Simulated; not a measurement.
**TiAl3: a closer look at a trial structure**

The task, for TiAl3: compute bands, density of states and charges, tighten the relaxation, compute its phonons and see how the gap depends on the functional.

Computed with an electronic-structure code (DFT PBE, scalar-relativistic, plane waves, PAW, unless a step names another level, unless a step's input says otherwise).

2 further runs of the same task are left out: 1 that didn't finish, 1 set aside as unsound or not needed.

## 1. The starting structure

It takes space group Pm-3m (No. 221, cubic). Conventional cell: a = 3.980 Å, b = 3.980 Å, c = 3.980 Å, α = 90.00°, β = 90.00°, γ = 90.00°. Ti (site symmetry m-3m) is surrounded by 12 Al at 2.81 Å. Al (site symmetry 4/mmm) is surrounded by 4 Ti at 2.81 Å and 8 Al at 2.81 Å.

Coordinates:

```
Ti Al
1.0
     3.97967    0.00000    0.00000
     0.00000    3.97967    0.00000
     0.00000    0.00000    3.97967
Ti Al
1 3
Cartesian
  0.0000 0.0000 0.0000
  1.9898 0.0000 1.9898
  0.0000 1.9898 1.9898
  1.9898 1.9898 0.0000
```

The cell was relaxed beforehand at this level, from a database cell with other species swapped in; it is a trial structure. At a tolerance of 0.05 Å it has space group Pm-3m (No. 221); it has 15.76 Å³/atom, an uncorrected energy of -0.37 eV/atom over the elements.

## 2. Electronic structure at the relaxed geometry

Contents of input.yaml:

```yaml
crystal:
  lattice:
    - [3.9796689675, 0.0, 0.0]
    - [0.0, 3.9796689675, 0.0]
    - [0.0, 0.0, 3.9796689675]
  atoms:
    - { symbol: Ti, position: [0.0, 0.0, 0.0] }
    - { symbol: Al, position: [0.5, 0.0, 0.5] }
    - { symbol: Al, position: [0.0, 0.5, 0.5] }
    - { symbol: Al, position: [0.5, 0.5, 0.0] }
basis:
  ecutwfc: 420
kpoints:
  mp_grid: { grid: [12, 12, 12] }
  band_path:
    path:
      - [[0.0, 0.0, 0.0], [0.0, 0.5, 0.0], [0.5, 0.5, 0.0], [0.0, 0.0, 0.0], [0.5, 0.5, 0.5], [0.0, 0.5, 0.0]]
      - [[0.5, 0.5, 0.5], [0.5, 0.5, 0.0]]
    npoints: 14
hamiltonian:
  xc: pbe
scf:
  occupations: { method: gaussian, width: 0.1 }
  n_extra_bands: 10
output:
  forces: true
  stress: true
  eigenvalues: true
  populations: true
  dos: { projected: true, de: 0.02, nscf_kmesh: { grid: [15, 15, 15] } }
  bader: true
```

Run with:

```console
$ dft run input.yaml --threads 1 --pin off --max-ram 2560MiB --backend cpu --events-out ev --progress --plain --runs-dir out
```

What it wrote:

```text
Warning: RAYON_NUM_THREADS=1 ignored (pool sized by the plan → 1); use --threads N
scf.n_extra_bands = 10 over 11 filled bands (N_el = 21.0): the run solves 21 bands
Engine: dft, x86_64-unknown-linux-gnu
Pseudopotentials: kind: paw
Pseudopotential: Ti, paw, valence charge 12, recommended cutoff 420 eV (normal), Ti.paw
Pseudopotential: Al, paw, valence charge 3, recommended cutoff 420 eV (normal), Al.paw
Functional definition: PBE
  parameter kappa = 0.804
  parameter beta = 0.06672455060314922
  exchange = pbe_x(kappa = kappa, mu = beta*pi^2/3)
  correlation = pbe_c(beta = beta)
Crystal: 4 atoms, lattice volume = 63.029 Å³
Basis set: ecut = 420 eV, 1237 PW (Γ), exchange–correlation on 54×54×54 points (8 copies of the dense FFT grid, shifted against one another)
Bands: 21, of which v1, the nominal top of the filled ones, is band 11 counted from 1 (10 counted from 0)
Symmetry: 48 space group operations
Space group: Pm-3m (ITA 221), of the structure as read, at distance tolerance 4.0e-5 Å
k-points: 84 of 1728
Non-local potential: Ti, projectors of the file, l = 0: 3, l = 1: 2, l = 2: 3, l = 3: 1
Non-local potential: Al, projectors of the file, l = 0: 2, l = 1: 2, l = 2: 1
PAW form: soft (Blöchl's): semilocal exchange-correlation on the pseudo side does not see the compensation charge
PAW one-centre angular grid: Ti, 590 points (default); XC on 64 Gauss nodes
PAW one-centre angular grid: Al, 110 points (default); XC on 64 Gauss nodes
Initial density: superposition of atomic densities (neutral atoms: chi_scale 0, normalization atom), corrected by the library's trained network
Initial wavefunctions: pseudopotential atomic-orbital guess
Functional: x = pbe(κ = 0.804, μ = 0.2195149727645171), c = pbe(β = 0.06672455060314922)
SCF iter   1: F=—  HF=-4113.653273 eV  |F-HF|=—  |Δ(HF+E_count)|=         —  Δρ=2.47e-3  dr2=8.37e-3  ethr=1.77e-3  ⟨swp⟩=5.9  Hψ=9773  notcnv=0  defer=6
preconditioner: auto → Kerker (q_TF=auto, 2.272 Å⁻¹)  [metal: Δε(μ)=0.009 eV  Ē_g=7.928 eV  σ=0.100 eV  W_gap=0.05  n_scr=18 (ndim 8)  ℏωp=16.9 eV  f_vac=0.000  D(μ)=2.76/eV (n_scr^D=26)]
SCF iter   2: F=—  HF=-4113.652539 eV  |F-HF|=—  |Δ(HF+E_count)|=   7.34e-4  Δρ=1.26e-3  dr2=2.11e-3  ethr=3.98e-5  ⟨swp⟩=1.0  Hψ=2436  notcnv=0  defer=25
SCF iter   3: F=—  HF=-4113.652313 eV  |F-HF|=—  |Δ(HF+E_count)|=   2.26e-4  Δρ=3.11e-4  dr2=1.28e-4  ethr=1.01e-5  ⟨swp⟩=1.0  Hψ=1504  notcnv=0  defer=25
SCF iter   4: F=—  HF=-4113.652294 eV  |F-HF|=—  |Δ(HF+E_count)|=   1.87e-5  Δρ=6.64e-5  dr2=3.70e-6  ethr=6.07e-7  ⟨swp⟩=1.1  Hψ=1507  notcnv=0  defer=25
SCF iter   5: F=—  HF=-4113.652435 eV  |F-HF|=—  |Δ(HF+E_count)|=   1.41e-4  Δρ=1.22e-5  dr2=1.14e-7  ethr=1.76e-8  ⟨swp⟩=2.2  Hψ=1921  notcnv=0  defer=25
SCF iter   6: F=-4113.652435 eV  HF=-4113.652435 eV  |F-HF|=1.87e-8  |Δ(HF+E_count)|=   1.23e-8  Δρ=4.38e-6  dr2=2.13e-8  ethr=4.76e-10  ⟨swp⟩=6.8  Hψ=6891  notcnv=0
SCF 1 converged in 6 iterations: F = -4113.652435 eV  dr2 = 2.13e-8
NSCF: frozen V_eff on 86 k-points
NSCF: frozen V_eff on 120 k-points
SCF converged after 6 iterations
Free energy (F): -4113.652435 eV
Harris-Foulkes:  -4113.652435 eV  (|F-HF|=1.87e-8)
Internal energy: -4113.638503 eV  (E = F + TS)
E sigma→0 (E₀):  -4113.645469 eV
Entropy (-TS):   -0.013933 eV (-3.483 meV/atom)
Fermi energy:    10.273675 eV
--- Per-component energies (eV) ---
  E_band       = -150.583021
  E_kinetic    = 344.532524
  E_local      = -1193.154790  (includes V_loc(G=0)·N_el)
  E_nonlocal   = 40.431127
  E_hartree    = 525.963719
  E_xc         = -218.138209
  E_vxc        = -210.784969  (∫ρ·V_xc dr)
  E_paw        = -2450.968121  (= ΣΔE_a)
  E_vpaw       = -183.540670  (= ΣTr[D̂ρ^β])
  E_aug_tail   = 0.000120  (compensation charges beyond the density's cutoff)
  E_ewald      = -1162.304872
  E_smearing   = -0.013933  (= −TS)
  E_closure    = -0.000000  (closes the sum)
  Σ components = -4113.652435   (vs F -4113.652435, Δ=0.00e0)
--- Forces (eV/Å), atoms counted from 1 ---
  atom   1  Ti     0.00000000    -0.00000000    -0.00000000
  atom   2  Al     0.00000000    -0.00000000     0.00000000
  atom   3  Al     0.00000000     0.00000000     0.00000000
  atom   4  Al     0.00000000     0.00000000    -0.00000000
  max |Σ_I F_I| component: 3.13e-30 eV/Å
--- Stress (GPa, compression-positive) ---
        0.022059      -0.000000       0.000000
       -0.000000       0.022059      -0.000000
        0.000000       0.000000       0.022059
  P = ⅓ Tr σ = 0.0221 GPa (0.221 kbar)
--- Band table (eV; the first three rows and the last of 84) ---
  k-point 0: bands = ["-46.7134", "-23.0178", "-23.0178", "-23.0178", "-0.4636", "7.1977", "7.1977", "8.1004", "8.1004", "8.1004", "10.4116", "10.4116", "10.4116", "10.9872", "14.2224", "14.2224", "15.8718", "15.8718", "15.8718", "18.1837", "18.1837"]
  k-point 1: bands = ["-46.7133", "-23.0191", "-23.0177", "-23.0177", "-0.3969", "6.6316", "7.2435", "8.0979", "8.0979", "8.4305", "10.4264", "10.4264", "10.4267", "11.2863", "13.9935", "14.3204", "15.7844", "15.7844", "15.8981", "17.5799", "17.5799"]
  k-point 2: bands = ["-46.7132", "-23.0225", "-23.0175", "-23.0175", "-0.1980", "5.6648", "7.3762", "8.0890", "8.0890", "8.8757", "10.4685", "10.4787", "10.4787", "11.8987", "13.4376", "14.6901", "15.3556", "15.3556", "15.9426", "17.3423", "17.3423"]
  k-point 83: bands = ["-46.7113", "-23.0317", "-23.0317", "-23.0317", "5.1316", "5.1316", "5.1316", "5.3420", "6.7763", "6.7763", "6.7763", "10.4359", "11.4579", "11.4579", "12.9648", "12.9648", "12.9648", "21.7021", "21.7021", "21.7021", "21.9489"]
--- Löwdin populations: 4 sites ---
  site symbol       q [e]
     0     Ti     11.5350
     1     Al      3.1062
     2     Al      3.1062
     3     Al      3.1062
  spilling = 0.006964 (of n_electrons = 21.000000)
--- Bader charges: 4 sites ---
  site symbol  charge [e]  shift [e]
     0     Ti      0.7880     0.0000
     1     Al     -0.2627     0.0000
     2     Al     -0.2627     0.0000
     3     Al     -0.2627     0.0000
  estimated error of the sums over rays = 3.5e-4 e
```

Wall time 18 s (1 thread of AMD EPYC 9R45 (Zen 5), shared host); peak memory 0.42 GiB.

Site by site:

```csv
atom,Löwdin electrons,Bader charge (e),Bader volume (Å³)
Ti1,11.54,+0.79,12.7
Al2,3.11,-0.26,16.8
Al3,3.11,-0.26,16.8
Al4,3.11,-0.26,16.8
```

bands.tsv at the labelled points (eV, zero at the Fermi level; the bands nearest the Fermi level):

```tsv
point	band 7	band 8	band 9	band 10	band 11	band 12	band 13	band 14
Γ	-3.08	-2.17	-2.17	-2.17	0.14	0.14	0.14	0.71
X	-2.25	-2.25	-2.15	0.38	0.70	0.70	0.93	1.00
M	-6.12	-5.00	-1.26	-1.26	0.60	0.86	1.07	1.12
Γ	-3.08	-2.17	-2.17	-2.17	0.14	0.14	0.14	0.71
R	-5.14	-4.93	-3.50	-3.50	-3.50	0.16	1.18	1.18
X	-2.25	-2.25	-2.15	0.38	0.70	0.70	0.93	1.00
R	-5.14	-4.93	-3.50	-3.50	-3.50	0.16	1.18	1.18
M	-6.12	-5.00	-1.26	-1.26	0.60	0.86	1.07	1.12
```

Counts of states by energy window (eV from the Fermi level), total and by projection:

| from | to | total | Ti 3d | Al 3s | Al 3p |
| --- | --- | --- | --- | --- | --- |
| -8 | -7 | 0.74 | 0.04 | 0.24 | 0.40 |
| -7 | -6 | 0.97 | 0.05 | 0.31 | 0.52 |
| -6 | -5 | 1.28 | 0.14 | 0.47 | 0.61 |
| -5 | -4 | 1.18 | 0.18 | 0.31 | 0.63 |
| -4 | -3 | 1.71 | 0.32 | 0.24 | 1.07 |
| -3 | -2 | 2.52 | 0.83 | 0.16 | 1.47 |
| -2 | -1 | 1.69 | 0.82 | 0.10 | 0.74 |
| -1 | 0 | 1.45 | 0.83 | 0.11 | 0.43 |
| 0 | 1 | 3.49 | 2.18 | 0.19 | 0.76 |
| 1 | 2 | 2.95 | 1.75 | 0.28 | 0.56 |
| 2 | 3 | 2.69 | 1.07 | 0.71 | 0.58 |
| 3 | 4 | 2.22 | 0.57 | 0.47 | 0.86 |
| 4 | 5 | 1.87 | 0.30 | 0.38 | 0.78 |
| 5 | 6 | 2.61 | 0.38 | 0.39 | 1.35 |

Below -8 eV lie 9 or so more states.

## 3. A stricter relaxation, on the response runs' mesh and smearing

Contents of input.yaml:

```yaml
crystal:
  lattice:
    - [3.9796689675, 0.0, 0.0]
    - [0.0, 3.9796689675, 0.0]
    - [0.0, 0.0, 3.9796689675]
  atoms:
    - { symbol: Ti, position: [0.0, 0.0, 0.0] }
    - { symbol: Al, position: [0.5, 0.0, 0.5] }
    - { symbol: Al, position: [0.0, 0.5, 0.5] }
    - { symbol: Al, position: [0.5, 0.5, 0.0] }
basis:
  ecutwfc: 420
kpoints:
  mp_grid: { grid: [12, 12, 12] }
hamiltonian:
  xc: pbe
scf:
  occupations: { method: fermi_dirac, width: 0.15 }
output:
  forces: true
  stress: true
  eigenvalues: true
relax:
  adjacent_minimum: "off"
  f_tol: 0.001
  max_steps: 60
  cell: { stress_tol: 0.01 }
```

Run with:

```console
$ dft run input.yaml --threads 1 --pin off --max-ram 2560MiB --backend cpu --events-out ev --progress --plain --runs-dir out
```

What it wrote (excerpt; [...] marks lines left out):

```text
Warning: RAYON_NUM_THREADS=1 ignored (pool sized by the plan → 1); use --threads N
band count auto-derived: 16 (N_el = 21.0; filled up to band 11; 15 by the electrons, moments and atoms)
[...]
[... 4 set-up lines as earlier in the session ...]
[...]
Crystal: 4 atoms, lattice volume = 63.029 Å³
[...]
  cell:  # Å, volume = 63.1576 Å³
    - [3.982371694460004, 3.4105009431857303e-35, -2.407412430484045e-35]
    - [-4.614207158427752e-35, 3.982371694460004, 0.0]
    - [-2.407412430484045e-35, 0.0, 3.982371694460004]
  atoms:
    - { symbol: Ti, position: [-1.0239663439661576e-36, -2.2054659716249026e-37, -6.301331347487441e-38] }
    - { symbol: Al, position: [0.5, 2.205465971625769e-37, 0.5] }
    - { symbol: Al, position: [-1.3390329113427377e-36, 0.5, 0.5] }
    - { symbol: Al, position: [0.5, 0.5, 6.301331347481622e-38] }
```

Wall time 8.5 s (1 thread of AMD EPYC 9R45 (Zen 5), shared host); peak memory 0.42 GiB.

Relaxation path:

```
step  E - E(step 1) (eV/cell)  largest force component (eV/Å)  pressure (GPa)  volume (Å³)
   1                   0.0000                          0.0000            0.22        63.03
   2                   0.0000                          0.0000           -0.08        63.21
   3                   0.0000                          0.0000            0.00        63.16
   4                  -0.0001                          0.0000            0.00        63.16
```

Step 1 is the start. Step 4 repeats the geometry before it on a plane-wave basis chosen anew for that cell, so its energy need not be comparable with the rows above.

|  | before | after | change |
| --- | --- | --- | --- |
| a (Å) | 3.980 | 3.982 | +0.1 % |
| b (Å) | 3.980 | 3.982 | +0.1 % |
| c (Å) | 3.980 | 3.982 | +0.1 % |
| volume (Å³/atom) | 15.76 | 15.79 | +0.2 % |
| shortest distance (Å) | 2.814 | 2.816 | +0.1 % |
| space group (0.01 Å) | Pm-3m | Pm-3m | same |

Forces and stress were held to the start's 48 operations: a distortion of lower symmetry was not tested.

## 4. Phonons on a q mesh

Contents of input.yaml:

```yaml
crystal:
  lattice:
    - [3.9823716945, 0.0, 0.0]
    - [0.0, 3.9823716945, 0.0]
    - [0.0, 0.0, 3.9823716945]
  atoms:
    - { symbol: Ti, position: [0.0, 0.0, 0.0] }
    - { symbol: Al, position: [0.5, 0.0, 0.5] }
    - { symbol: Al, position: [0.0, 0.5, 0.5] }
    - { symbol: Al, position: [0.5, 0.5, 0.0] }
basis:
  ecutwfc: 420
kpoints:
  mp_grid: { grid: [12, 12, 12] }
hamiltonian:
  xc: pbe
scf:
  occupations: { method: fermi_dirac, width: 0.15 }
output:
  eigenvalues: true
phonons:
  method: dfpt
  eigenvectors: true
  qmesh: [2, 2, 2]
  temperatures: { t_max: 1000, t_step: 100 }
  qpath:
    path:
      - [[0.0, 0.0, 0.0], [0.0, 0.5, 0.0], [0.5, 0.5, 0.0], [0.0, 0.0, 0.0], [0.5, 0.5, 0.5], [0.0, 0.5, 0.0]]
      - [[0.5, 0.5, 0.5], [0.5, 0.5, 0.0]]
    npoints: 8
```

Run with:

```console
$ dft run input.yaml --threads 1 --pin off --max-ram 2560MiB --backend cpu --events-out ev --progress --plain --runs-dir out
```

What it wrote:

```text
Warning: RAYON_NUM_THREADS=1 ignored (pool sized by the plan → 1); use --threads N
band count auto-derived: 16 (N_el = 21.0; filled up to band 11; 15 by the electrons, moments and atoms)
[... 9 set-up lines as earlier in the session ...]
Crystal: 4 atoms, lattice volume = 63.158 Å³
Basis set: ecut = 420 eV, 1237 PW (Γ), exchange–correlation on 54×54×54 points (8 copies of the dense FFT grid, shifted against one another)
Bands: 16, of which v1, the nominal top of the filled ones, is band 11 counted from 1 (10 counted from 0)
[... 1 set-up line as earlier in the session ...]
k-points: 84 of 1728
[... 8 set-up lines as earlier in the session ...]
SCF iter   1: F=—  HF=-4113.733652 eV  |F-HF|=—  |Δ(HF+E_count)|=         —  Δρ=2.56e-3  dr2=8.94e-3  ethr=1.77e-3  ⟨swp⟩=5.5  Hψ=7588  notcnv=0
preconditioner: auto → Kerker (q_TF=auto, 2.271 Å⁻¹)  [metal: Δε(μ)=0.006 eV  Ē_g=5.809 eV  σ=0.150 eV  W_gap=0.01  n_scr=18 (ndim 8)  ℏωp=16.8 eV  f_vac=0.000  D(μ)=2.22/eV (n_scr^D=18)]
SCF iter   2: F=—  HF=-4113.732776 eV  |F-HF|=—  |Δ(HF+E_count)|=   8.76e-4  Δρ=1.31e-3  dr2=2.21e-3  ethr=4.26e-5  ⟨swp⟩=1.0  Hψ=2016  notcnv=0
SCF iter   3: F=—  HF=-4113.732539 eV  |F-HF|=—  |Δ(HF+E_count)|=   2.37e-4  Δρ=2.32e-4  dr2=6.00e-5  ethr=1.05e-5  ⟨swp⟩=1.6  Hψ=1498  notcnv=0
SCF iter   4: F=—  HF=-4113.732530 eV  |F-HF|=—  |Δ(HF+E_count)|=   9.30e-6  Δρ=4.59e-5  dr2=1.49e-6  ethr=2.86e-7  ⟨swp⟩=2.2  Hψ=1719  notcnv=0
SCF iter   5: F=—  HF=-4113.732529 eV  |F-HF|=—  |Δ(HF+E_count)|=   2.87e-7  Δρ=1.06e-5  dr2=9.01e-8  ethr=7.09e-9  ⟨swp⟩=2.4  Hψ=1886  notcnv=0
SCF iter   6: F=—  HF=-4113.732529 eV  |F-HF|=—  |Δ(HF+E_count)|=   1.34e-8  Δρ=1.09e-6  dr2=7.50e-10  ethr=4.29e-10  ⟨swp⟩=1.9  Hψ=1572  notcnv=0
SCF iter   7: F=—  HF=-4113.732529 eV  |F-HF|=—  |Δ(HF+E_count)|=  5.37e-11  Δρ=1.48e-7  dr2=1.62e-11  ethr=3.57e-12  ⟨swp⟩=2.2  Hψ=1915  notcnv=0
SCF iter   8: F=-4113.732529 eV  HF=-4113.732529 eV  |F-HF|=0.00e0  |Δ(HF+E_count)|=  5.46e-12  Δρ=2.64e-8  dr2=4.16e-13  ethr=1.00e-12  ⟨swp⟩=4.2  Hψ=4637  notcnv=0
SCF 1 converged in 8 iterations: F = -4113.732529 eV  dr2 = 4.16e-13
phonons: the bands overlap, so this run is a metal and interpolates without the dipole-dipole term. If the crystal is really an insulator or semiconductor, its LO-TO splitting is missing
NSCF: frozen V_eff on 84 k-points
NSCF: frozen V_eff on 343 k-points
DFPT response loops at q = (0, 0, 0) (fractional): preconditioner auto → Kerker (q_TF=auto, 2.271 Å⁻¹) (partly filled bands, converged f_vac=0.000); β = 1.00, the filter's whole step (`scf.mixing.beta` (0.50) is not read by the response loops under this deck's `scf.mixing.preconditioner`; to damp them name `kerker` or `kerker_dos`, under which they read `scf.mixing.beta`, and type it under 1.00, their step now; both keys bind the ground state too); Broyden in place of MSR1
NSCF: frozen V_eff on 686 k-points
DFPT response loops at q = (0, 0, -0.5) (fractional): mixed as the last ones told, above
NSCF: frozen V_eff on 686 k-points
DFPT response loops at q = (0, -0.5, -0.5) (fractional): mixed as the last ones told, above
NSCF: frozen V_eff on 686 k-points
DFPT response loops at q = (-0.5, -0.5, -0.5) (fractional): mixed as the last ones told, above
SCF converged after 8 iterations
Free energy (F): -4113.732529 eV
Harris-Foulkes:  -4113.732529 eV  (|F-HF|=0.00e0)
Internal energy: -4113.569231 eV  (E = F + TS)
E sigma→0 (E₀):  -4113.650880 eV
Entropy (-TS):   -0.163298 eV (-40.825 meV/atom)
Fermi energy:    10.212767 eV
--- Per-component energies (eV) ---
  E_band       = -150.933045
  E_kinetic    = 344.447895
  E_local      = -1194.229262  (includes V_loc(G=0)·N_el)
  E_nonlocal   = 40.442373
  E_hartree    = 526.319617
  E_xc         = -218.072578
  E_vxc        = -210.698885  (∫ρ·V_xc dr)
  E_paw        = -2450.961347  (= ΣΔE_a)
  E_vpaw       = -183.534534  (= ΣTr[D̂ρ^β])
  E_aug_tail   = 0.000118  (compensation charges beyond the density's cutoff)
  E_ewald      = -1161.516048
  E_smearing   = -0.163298  (= −TS)
  E_closure    = 0.000000  (closes the sum)
  Σ components = -4113.732529   (vs F -4113.732529, Δ=0.00e0)
--- Band table (eV; the first three rows and the last of 84) ---
  k-point 0: bands = ["-46.7343", "-23.0388", "-23.0388", "-23.0388", "-0.4765", "7.1781", "7.1781", "8.0772", "8.0772", "8.0772", "10.3919", "10.3919", "10.3919", "10.9645", "14.1863", "14.1863"]
  k-point 1: bands = ["-46.7342", "-23.0400", "-23.0387", "-23.0387", "-0.4100", "6.6111", "7.2238", "8.0750", "8.0750", "8.4088", "10.4063", "10.4063", "10.4069", "11.2631", "13.9573", "14.2844"]
  k-point 2: bands = ["-46.7341", "-23.0434", "-23.0385", "-23.0385", "-0.2114", "5.6447", "7.3566", "8.0669", "8.0669", "8.8548", "10.4486", "10.4574", "10.4574", "11.8743", "13.4013", "14.6546"]
  k-point 83: bands = ["-46.7323", "-23.0526", "-23.0526", "-23.0526", "5.1115", "5.1115", "5.1115", "5.3253", "6.7552", "6.7552", "6.7552", "10.4087", "11.4347", "11.4347", "12.9372", "12.9372"]
--- Phonons (Γ-DFPT): 3 representative perturbations + reference (Σ response iterations 9) ---
  ASR residual: 1.202e-3 → 0.000e0 eV/Å²; symmetrization residual: 1.965e-6 eV/Å²
  ASR residual per site (eV/Å²): 1.20e-3 7.32e-5 7.32e-5 7.32e-5
  Γ frequencies (cm⁻¹): 0.00 0.00 0.00 252.05 252.05 252.05 270.75 270.75 270.75 340.65 340.65 340.65
--- Phonons (arbitrary-q DFPT): 4 irreducible q on the 2×2×2 mesh ---
  q = [0.0000, 0.0000, 0.0000] (star 1, of the zone-centre solve; hermiticity 4.56e-7, symmetrization 2.44e-12): -0.00 0.00 0.00 252.05 252.05 252.05 270.75 270.75 270.75 340.65 340.65 340.65
  q = [0.0000, 0.0000, -0.5000] (star 3, 7 solved perturbations in 2107 linear systems a pass and spin channel, the states on 343 of 1728 k-point pairs; hermiticity 1.08e-6, symmetrization 6.36e-13): 173.74 173.74 182.48 192.47 192.47 256.77 279.52 287.87 293.50 293.50 306.45 306.45
  q = [0.0000, -0.5000, -0.5000] (star 3, 7 solved perturbations in 2107 linear systems a pass and spin channel, the states on 343 of 1728 k-point pairs; hermiticity 2.07e-8, symmetrization 5.65e-13): 162.70 162.70 188.49 208.83 214.76 256.14 260.55 260.55 286.60 308.19 308.19 339.32
  q = [-0.5000, -0.5000, -0.5000] (star 1, 3 solved perturbations in 735 linear systems a pass and spin channel, the states on 343 of 1728 k-point pairs; hermiticity 1.42e-7, symmetrization 8.62e-12): 177.80 177.80 190.64 190.64 190.64 224.59 224.59 224.59 330.12 347.75 347.75 347.75
  sum rule: each row above includes the acoustic sum rule's correction from the zone centre's row sums; it moved no ω² by more than (2.61 cm⁻¹)²
  mesh force constants: q→R imaginary residual 1.44e-17; ASR residual 1.202e-3 → 0.000e0 eV/Å²; symmetrization residual 6.217e-15 eV/Å²
  interpolated dispersion: 50 rows × 12 modes
  density of states and harmonic sums: on the 16×16×16 q-mesh, interpolated from the force constants of a 2×2×2 supercell (no non-analytic term)
  largest difference from the sums on the solved wave vectors: F 7.26e-2 eV, S 1.05e-4 and C_V 3.23e-5 eV/K
  zero-point energy: 0.181664 eV/cell   skipped modes (ω ≤ 0): 3   left out of the sums: 6.10e-5 of the cell's modes: C_V's classical limit lies that fraction below 3 k_B per atom; for a crystal, a wire or a layer, F and S can be off by more, and a phonons.interpolated_qmesh denser along its periods is the remedy for the sampling
```

Run time: 3.9 min. Hardware: 1 thread of AMD EPYC 9R45 (Zen 5), shared host; peak memory 1.1 GiB.

Frequencies at the path's corners, from the force constants of the 2×2×2 mesh (cm⁻¹):

```
point                                      frequencies
    X  174 174 182 192 192 257 280 288 294 294 306 306
    M  163 163 188 209 215 256 261 261 287 308 308 339
    R  178 178 191 191 191 225 225 225 330 348 348 348
```

Phonon density of states in bins of 10 cm⁻¹:

| bin centre (cm⁻¹) | share of modes (%) |
| --- | --- |
| 5 | 0.0 |
| 15 | 0.0 |
| 25 | 0.0 |
| 35 | 0.0 |
| 45 | 0.1 |
| 55 | 0.1 |
| 65 | 0.2 |
| 75 | 0.3 |
| 85 | 0.4 |
| 95 | 0.5 |
| 105 | 0.6 |
| 115 | 0.8 |
| 125 | 1.0 |
| 135 | 1.3 |
| 145 | 1.7 |
| 155 | 2.4 |
| 165 | 4.0 |
| 175 | 3.9 |
| 185 | 4.6 |
| 195 | 6.0 |
| 205 | 4.2 |
| 215 | 3.5 |
| 225 | 4.9 |
| 235 | 5.7 |
| 245 | 5.5 |
| 255 | 4.7 |
| 265 | 5.2 |
| 275 | 5.1 |
| 285 | 4.0 |
| 295 | 3.3 |
| 305 | 3.5 |
| 315 | 6.9 |
| 325 | 9.1 |
| 335 | 5.2 |
| 345 | 1.3 |

phthermo.tsv, divided by the number of atoms:

```csv
T (K),F_vib (meV),S (k_B),C_V (k_B)
0,45.4,0.00,0.00
100,44.1,0.55,1.23
200,33.9,1.81,2.32
300,13.7,2.83,2.66
400,-14.2,3.61,2.80
500,-48.1,4.25,2.87
600,-87.1,4.77,2.91
700,-130.2,5.23,2.93
800,-177.0,5.62,2.95
900,-226.9,5.97,2.96
1000,-279.7,6.28,2.97
```

(Continued in part 2 of 2.)
